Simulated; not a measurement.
# BaNbNO2: a listed cell, distorted in several ways

Computed with an electronic-structure code (DFT PBEsol, scalar-relativistic, plane waves, PAW, unless a step's input says otherwise).

## Step 1: The structure to begin with

Symmetry: P4/mmm, No. 123, tetragonal system. Conventional cell: a = 4.169 Å, b = 4.169 Å, c = 4.151 Å, α = 90.00°, β = 90.00°, γ = 90.00°. Ba (site symmetry 4/mmm) has 8 O at 2.94 Å and 4 N at 2.95 Å as nearest neighbours. Around Nb (site symmetry 4/mmm) lie 2 N at 2.08 Å and 4 O at 2.08 Å. N (site symmetry 4/mmm) is surrounded by 2 Nb at 2.08 Å and 4 Ba at 2.95 Å. O (site symmetry mmm) has 2 Nb at 2.08 Å and 4 Ba at 2.94 Å as nearest neighbours.

As a file:

```
Ba Nb N O
1.0
     4.16900    0.00000    0.00000
     0.00000    4.16900    0.00000
     0.00000    0.00000    4.15121
Ba Nb N O
1 1 1 2
Direct
  0.00000 0.00000 0.00000
  0.50000 0.50000 0.50000
  0.50000 0.50000 0.00000
  0.00000 0.50000 0.50000
  0.50000 0.00000 0.50000
```

The structure comes from the Materials Project (structure only).

## Step 2: Substitution of an element: Ba → Sr, probe on a coarse mesh

The change: Sr takes all sites of Ba, and lengths are scaled by 0.979 as a first guess of the size; strain xx, yy, zz, yz, xz, xy = +2.0, +2.0, +2.0, +0.0, +0.0, +0.0 %.

Input file input.yaml:

```yaml
crystal:
  lattice:
    - [4.1647060577, 0.0, 0.0]
    - [0.0, 4.1647060577, 0.0]
    - [0.0, 0.0, 4.1469284041]
  atoms:
    - { symbol: Sr, position: [0.0, 0.0, 0.0] }
    - { symbol: Nb, position: [0.5, 0.5, 0.5] }
    - { symbol: "N", position: [0.5, 0.5, 0.0] }
    - { symbol: O, position: [0.0, 0.5, 0.5] }
    - { symbol: O, position: [0.5, 0.0, 0.5] }
basis:
  ecutwfc: 420
kpoints:
  mp_grid: { grid: [4, 4, 4] }
hamiltonian:
  xc: pbesol
scf:
  occupations: { method: gaussian, width: 0.1 }
output:
  forces: true
  stress: true
  eigenvalues: true
```

**Question.** How long does this run take on 1 thread of an Arm CPU, shared host, and how much memory does it need?

About 2 s, with a peak of 0.33 GiB.
